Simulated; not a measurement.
# HgPt: energy over two strains

How does the energy of HgPt (P4/mmm, No. 123; 2 atoms in the cell) change over two coordinates at once? A grid of runs gives the map.

Program: an electronic-structure code. Level of theory: DFT LDA, scalar-relativistic, plane waves, PAW. These are calculated values, not measurements.

2 further runs of the same task are left out: 1 that didn't finish, 1 set aside as unsound or not needed.

## Step 1: The structure to begin with

The structure is tetragonal, space group P4/mmm (No. 123). The conventional cell has a = 2.953 Å, b = 2.953 Å, c = 3.839 Å, α = 90.00°, β = 90.00°, γ = 90.00°. Around Hg (site symmetry 4/mmm) lie 8 Pt at 2.84 Å and 4 Hg at 2.95 Å. Pt (site symmetry 4/mmm) is surrounded by 8 Hg at 2.84 Å and 4 Pt at 2.95 Å.

As a file:

```
Hg Pt
1.0
     2.95303    0.00000    0.00000
     0.00000    2.95303    0.00000
     0.00000    0.00000    3.83861
Hg Pt
1 1
Cartesian
  0.0000 0.0000 0.0000
  1.4765 1.4765 1.9193
```

It is the result of an earlier relaxation at this level (volume 16.74 Å³/atom; gap on the mesh: none (metal)).

## Step 2: The grid

The energy is mapped over two homogeneous strains (x along [1 0 0], y along [0 1 0], z along [0 0 1] of the conventional cell).

The axes are (1) engineering shear strain xz: 7 values from −8.0 %; (2) engineering shear strain yz: 7 values from −8.0 %.

Nothing else is relaxed (symmetry fixes all fractional coordinates). Energies count from the relaxed crystal. Points are written as (first, second).

Below, 8 of the grid's runs; all are launched alike.

## Step 3: Point (−8.0 %, −8.0 %)

Input file input.yaml:

```yaml
crystal:
  lattice:
    - [2.9530327873, 0.0, -0.1181213115]
    - [0.0, 2.9530327873, -0.1181213115]
    - [-0.1535445644, -0.1535445644, 3.838614111]
  atoms:
    - { symbol: Hg, position: [0.0, 0.0, 0.0] }
    - { symbol: Pt, position: [0.5, 0.5, 0.5] }
basis:
  ecutwfc: 420
kpoints:
  mp_grid: { grid: [16, 16, 12] }
hamiltonian:
  xc: lda
scf:
  occupations: { method: gaussian, width: 0.15 }
output:
  forces: true
  stress: true
  eigenvalues: true
  write_density: true
  write_potential: true
  elf: true
  volumetric_format: npy
```

Launch:

```
dft run input.yaml --threads 1 --pin off --max-ram 2048MiB --backend cpu --events-out ev --progress --plain --runs-dir out
```

Output (excerpt; [...] marks lines left out):

```text
Warning: RAYON_NUM_THREADS=1 ignored (pool sized by the plan → 1); use --threads N
[...]
Pseudopotentials: kind: paw
Pseudopotential: Hg, paw, valence charge 20, recommended cutoff 420 eV (normal), Hg.paw
Pseudopotential: Pt, paw, valence charge 18, recommended cutoff 420 eV (normal), Pt.paw
Functional definition: SPW92
[...]
Crystal: 2 atoms, lattice volume = 33.367 Å³
Basis set: ecut = 420 eV, 643 PW (Γ)
Bands: 23, of which v1, the nominal top of the filled ones, is band 19 counted from 1 (18 counted from 0)
Symmetry: 4 space group operations
Space group: C2/m (ITA 12), of the structure as read, at distance tolerance 3.2e-5 Å
k-points: 826 of 3072
[...]
SCF iter   1: F=—  HF=-25767.448698 eV  |F-HF|=—  |Δ(HF+E_count)|=         —  Δρ=1.00e-2  dr2=3.19e-2  ethr=1.77e-3  ⟨swp⟩=5.0  Hψ=70657  notcnv=0
[...]
SCF iter   7: F=-25767.441868 eV  HF=-25767.441868 eV  |F-HF|=5.18e-9  |Δ(HF+E_count)|=   5.33e-8  Δρ=6.48e-6  dr2=1.29e-8  ethr=2.63e-10  ⟨swp⟩=7.9  Hψ=111992  notcnv=0
[...]
SCF converged after 7 iterations
Free energy (F): -25767.441868 eV
[...]
E sigma→0 (E₀):  -25767.438728 eV
Entropy (-TS):   -0.006280 eV (-3.140 meV/atom)
Fermi energy:    21.315889 eV
[...]
--- Forces (eV/Å), atoms counted from 1 ---
  atom   1  Hg     0.00000000     0.00000000     0.00000000
  atom   2  Pt     0.00000000     0.00000000     0.00000000
[...]
--- Stress (GPa, compression-positive) ---
        2.259884       2.848064       4.982811
        2.848064       2.259884       4.982811
        4.982811       4.982811       4.437832
  P = ⅓ Tr σ = 2.9859 GPa (29.859 kbar)
--- Band table (eV; the first three rows and the last of 826) ---
  k-point 0: bands = ["-94.0778", "-76.7759", "-42.4006", "-42.3624", "-42.3385", "-30.9861", "-30.8607", "-30.8357", "10.4834", "12.4143", "12.6003", "14.0109", "14.1465", "14.9390", "17.3848", "18.2814", "20.1030", "20.1340", "20.4817", "22.7929", "28.2192", "29.7392", "29.7825"]
[...]
```

Wall time 29 s (1 thread of Arm Neoverse V2, shared host); peak memory 0.68 GiB.

The maps below are laid out on this run's own conventional cell (a, b, c = 4.183, 4.176, 3.845 Å).

Density in a lattice plane of the grid's cell (edges 4.18 and 3.84 Å, at 0.000 of the third edge), which holds Hg and Pt.

Values in e/Å³, 12 rows by 12 columns:
```
12.49  8.02  2.52  0.50  0.19  0.14  0.15  0.17  0.25  0.69  3.36  9.20
 5.17  3.01  0.91  0.31  0.21  0.25  0.31  0.32  0.33  0.52  1.55  4.03
 0.94  0.59  0.33  0.25  0.35  0.65  0.99  0.88  0.57  0.44  0.55  0.84
 0.28  0.23  0.21  0.33  0.93  2.81  4.65  3.66  1.49  0.53  0.32  0.30
 0.14  0.14  0.20  0.53  2.38  6.92  9.75  7.69  3.09  0.70  0.26  0.17
 0.11  0.13  0.23  0.75  3.78  9.49 11.99  9.49  3.78  0.75  0.23  0.13
 0.14  0.17  0.26  0.70  3.09  7.69  9.75  6.92  2.38  0.53  0.20  0.14
 0.28  0.30  0.32  0.53  1.49  3.66  4.65  2.81  0.93  0.33  0.21  0.23
 0.94  0.84  0.55  0.44  0.57  0.88  0.99  0.65  0.35  0.25  0.33  0.59
 5.17  4.03  1.55  0.52  0.33  0.32  0.31  0.25  0.21  0.31  0.91  3.01
12.49  9.20  3.36  0.69  0.25  0.17  0.15  0.14  0.19  0.50  2.52  8.02
17.39 11.83  4.10  0.73  0.21  0.13  0.11  0.13  0.21  0.73  4.10 11.83
```
Columns run along the first of these edges and rows up along the second, over one cell in 12 and 12 even steps from the bottom left corner. Atoms in the plane (fractional): Hg at (0.00, 0.00), Pt at (0.50, 0.50).

ELF in the same plane.

Values, 12 rows by 12 columns:
```
0.63 0.53 0.44 0.27 0.17 0.14 0.16 0.17 0.21 0.29 0.45 0.55
0.50 0.45 0.33 0.21 0.19 0.23 0.26 0.26 0.25 0.26 0.36 0.46
0.35 0.29 0.22 0.20 0.26 0.34 0.40 0.36 0.29 0.26 0.26 0.32
0.21 0.19 0.18 0.24 0.37 0.53 0.60 0.55 0.40 0.28 0.24 0.22
0.14 0.14 0.19 0.30 0.51 0.65 0.67 0.66 0.53 0.31 0.22 0.17
0.11 0.14 0.21 0.34 0.58 0.68 0.67 0.68 0.58 0.34 0.21 0.14
0.14 0.17 0.22 0.31 0.53 0.66 0.67 0.65 0.51 0.30 0.19 0.14
0.21 0.22 0.24 0.28 0.40 0.55 0.60 0.53 0.37 0.24 0.18 0.19
0.35 0.32 0.26 0.26 0.29 0.36 0.40 0.34 0.26 0.20 0.22 0.29
0.50 0.46 0.36 0.26 0.25 0.26 0.26 0.23 0.19 0.21 0.33 0.45
0.63 0.55 0.45 0.29 0.21 0.17 0.16 0.14 0.17 0.27 0.44 0.53
0.78 0.60 0.48 0.31 0.19 0.13 0.11 0.13 0.19 0.31 0.48 0.60
```
Columns run along the first of these edges and rows up along the second, over one cell in 12 and 12 even steps from the bottom left corner. Atoms in the plane (fractional): Hg at (0.00, 0.00), Pt at (0.50, 0.50).

Both are smooth fields of the valence electrons: close to the nuclei they are not physical.

On the map this point reads 38.5 meV/atom.

## Step 4: Point (−8.0 %, −2.7 %)

Input file input.yaml:

```yaml
crystal:
  lattice:
    - [2.9530327873, 0.0, -0.1181213115]
    - [0.0, 2.9530327873, -0.0394229877]
    - [-0.1535445644, -0.0512454984, 3.838614111]
  atoms:
    - { symbol: Hg, position: [0.0, 0.0, 0.0] }
    - { symbol: Pt, position: [0.5, 0.5, 0.5] }
basis:
  ecutwfc: 420
kpoints:
  mp_grid: { grid: [16, 16, 12] }
hamiltonian:
  xc: lda
scf:
  occupations: { method: gaussian, width: 0.15 }
output:
  forces: true
  stress: true
  eigenvalues: true
```

Launch:

```
dft run input.yaml --threads 1 --pin off --max-ram 2048MiB --backend cpu --events-out ev --progress --plain --runs-dir out
```

Output (excerpt; [...] marks lines left out):

```text
[...]
SCF converged after 7 iterations
Free energy (F): -25767.480237 eV
[...]
E sigma→0 (E₀):  -25767.477522 eV
Entropy (-TS):   -0.005429 eV (-2.715 meV/atom)
Fermi energy:    21.275913 eV
[...]
--- Forces (eV/Å), atoms counted from 1 ---
  atom   1  Hg     0.00000000     0.00000000     0.00000000
  atom   2  Pt     0.00000000     0.00000000     0.00000000
[...]
--- Stress (GPa, compression-positive) ---
        0.882051       0.913199       4.315240
        0.913199       1.562977       1.701189
        4.315239       1.701188       2.478239
  P = ⅓ Tr σ = 1.6411 GPa (16.411 kbar)
--- Band table (eV; the first three rows and the last of 1540) ---
  k-point 0: bands = ["-94.1042", "-76.8042", "-42.4148", "-42.3932", "-42.3703", "-30.9997", "-30.8912", "-30.8711", "10.4644", "12.3958", "12.5861", "14.0738", "14.1388", "14.8946", "17.3097", "18.2319", "20.0747", "20.1147", "20.4276", "22.7161", "28.0669", "29.6588", "29.7260"]
[...]
```

It took 40 s on 1 thread of Arm Neoverse V2, shared host; peak memory 1 GiB.

On the map this point reads 19.4 meV/atom.

## Step 5: Point (−8.0 %, −5.3 %)

Changes to input.yaml since step 4:

```diff
@@ -3,4 +3,4 @@
     - [2.9530327873, 0.0, -0.1181213115]
-    - [0.0, 2.9530327873, -0.0394229877]
-    - [-0.1535445644, -0.0512454984, 3.838614111]
+    - [0.0, 2.9530327873, -0.0786983238]
+    - [-0.1535445644, -0.1022990661, 3.838614111]
   atoms:
```

Launch:

```
dft run input.yaml --threads 1 --pin off --max-ram 2048MiB --backend cpu --events-out ev --progress --plain --runs-dir out
```

Output (excerpt; [...] marks lines left out):

```text
Warning: RAYON_NUM_THREADS=1 ignored (pool sized by the plan → 1); use --threads N
[...]
Pseudopotentials: kind: paw
Pseudopotential: Hg, paw, valence charge 20, recommended cutoff 420 eV (normal), Hg.paw
Pseudopotential: Pt, paw, valence charge 18, recommended cutoff 420 eV (normal), Pt.paw
Functional definition: SPW92
[...]
Crystal: 2 atoms, lattice volume = 33.397 Å³
Basis set: ecut = 420 eV, 639 PW (Γ)
Bands: 23, of which v1, the nominal top of the filled ones, is band 19 counted from 1 (18 counted from 0)
Symmetry: 2 space group operations
Space group: P-1 (ITA 2), of the structure as read, at distance tolerance 3.2e-5 Å
k-points: 1540 of 3072
[...]
SCF iter   1: F=—  HF=-25767.472826 eV  |F-HF|=—  |Δ(HF+E_count)|=         —  Δρ=1.01e-2  dr2=3.27e-2  ethr=1.77e-3  ⟨swp⟩=5.0  Hψ=131695  notcnv=0
[...]
SCF iter   7: F=-25767.465825 eV  HF=-25767.465825 eV  |F-HF|=5.21e-9  |Δ(HF+E_count)|=   5.35e-8  Δρ=6.50e-6  dr2=1.29e-8  ethr=2.63e-10  ⟨swp⟩=4.8  Hψ=129810  notcnv=0
[...]
SCF converged after 7 iterations
Free energy (F): -25767.465825 eV
[...]
E sigma→0 (E₀):  -25767.462754 eV
Entropy (-TS):   -0.006142 eV (-3.071 meV/atom)
Fermi energy:    21.290907 eV
[...]
--- Forces (eV/Å), atoms counted from 1 ---
  atom   1  Hg     0.00000000     0.00000000     0.00000000
  atom   2  Pt     0.00000000     0.00000000     0.00000000
[...]
--- Stress (GPa, compression-positive) ---
        1.390252       1.889796       4.511756
        1.889796       1.819700       3.330631
        4.511756       3.330630       3.218766
  P = ⅓ Tr σ = 2.1429 GPa (21.429 kbar)
--- Band table (eV; the first three rows and the last of 1540) ---
  k-point 0: bands = ["-94.0944", "-76.7938", "-42.4103", "-42.3810", "-42.3584", "-30.9950", "-30.8795", "-30.8583", "10.4716", "12.4030", "12.5911", "14.0473", "14.1439", "14.9117", "17.3377", "18.2504", "20.0878", "20.1195", "20.4470", "22.7448", "28.1240", "29.6930", "29.7431"]
[...]
```

It took 40 s on 1 thread of Arm Neoverse V2, shared host; peak memory 1 GiB.

That is 26.6 meV/atom from the zero.

## Step 6: Point (−5.3 %, −2.7 %)

Changes to input.yaml since step 5:

```diff
@@ -2,5 +2,5 @@
   lattice:
-    - [2.9530327873, 0.0, -0.1181213115]
-    - [0.0, 2.9530327873, -0.0786983238]
-    - [-0.1535445644, -0.1022990661, 3.838614111]
+    - [2.9530327873, 0.0, -0.0786983238]
+    - [0.0, 2.9530327873, -0.0394229877]
+    - [-0.1022990661, -0.0512454984, 3.838614111]
   atoms:
```

Launch:

```
dft run input.yaml --threads 1 --pin off --max-ram 2048MiB --backend cpu --events-out ev --progress --plain --runs-dir out
```

Output (excerpt; [...] marks lines left out):

```text
Warning: RAYON_NUM_THREADS=1 ignored (pool sized by the plan → 1); use --threads N
[...]
Pseudopotentials: kind: paw
Pseudopotential: Hg, paw, valence charge 20, recommended cutoff 420 eV (normal), Hg.paw
Pseudopotential: Pt, paw, valence charge 18, recommended cutoff 420 eV (normal), Pt.paw
Functional definition: SPW92
[...]
Crystal: 2 atoms, lattice volume = 33.445 Å³
Basis set: ecut = 420 eV, 637 PW (Γ)
Bands: 23, of which v1, the nominal top of the filled ones, is band 19 counted from 1 (18 counted from 0)
Symmetry: 2 space group operations
Space group: P-1 (ITA 2), of the structure as read, at distance tolerance 3.2e-5 Å
k-points: 1540 of 3072
[...]
SCF iter   1: F=—  HF=-25767.507465 eV  |F-HF|=—  |Δ(HF+E_count)|=         —  Δρ=1.01e-2  dr2=3.38e-2  ethr=1.77e-3  ⟨swp⟩=5.0  Hψ=131362  notcnv=0
[...]
SCF iter   7: F=-25767.500260 eV  HF=-25767.500260 eV  |F-HF|=5.28e-9  |Δ(HF+E_count)|=   5.35e-8  Δρ=6.59e-6  dr2=1.29e-8  ethr=2.63e-10  ⟨swp⟩=4.9  Hψ=129963  notcnv=0
[...]
SCF converged after 7 iterations
Free energy (F): -25767.500260 eV
[...]
E sigma→0 (E₀):  -25767.497531 eV
Entropy (-TS):   -0.005458 eV (-2.729 meV/atom)
Fermi energy:    21.262205 eV
[...]
--- Forces (eV/Å), atoms counted from 1 ---
  atom   1  Hg     0.00000000     0.00000000     0.00000000
  atom   2  Pt     0.00000000     0.00000000     0.00000000
[...]
--- Stress (GPa, compression-positive) ---
        0.457481       0.637507       2.784409
        0.637507       0.713770       1.572063
        2.784409       1.572063       1.278948
  P = ⅓ Tr σ = 0.8167 GPa (8.167 kbar)
--- Band table (eV; the first three rows and the last of 1540) ---
  k-point 0: bands = ["-94.1218", "-76.8216", "-42.4252", "-42.4100", "-42.3938", "-31.0070", "-30.9071", "-30.8968", "10.4525", "12.3853", "12.5745", "14.1058", "14.1421", "14.8638", "17.2629", "18.2028", "20.0725", "20.0892", "20.3893", "22.6683", "27.9736", "29.6367", "29.6632"]
[...]
```

It took 40 s on 1 thread of Arm Neoverse V2, shared host; peak memory 1 GiB.

That is 9.3 meV/atom from the zero.

(Part 1 of 2 ends here.)
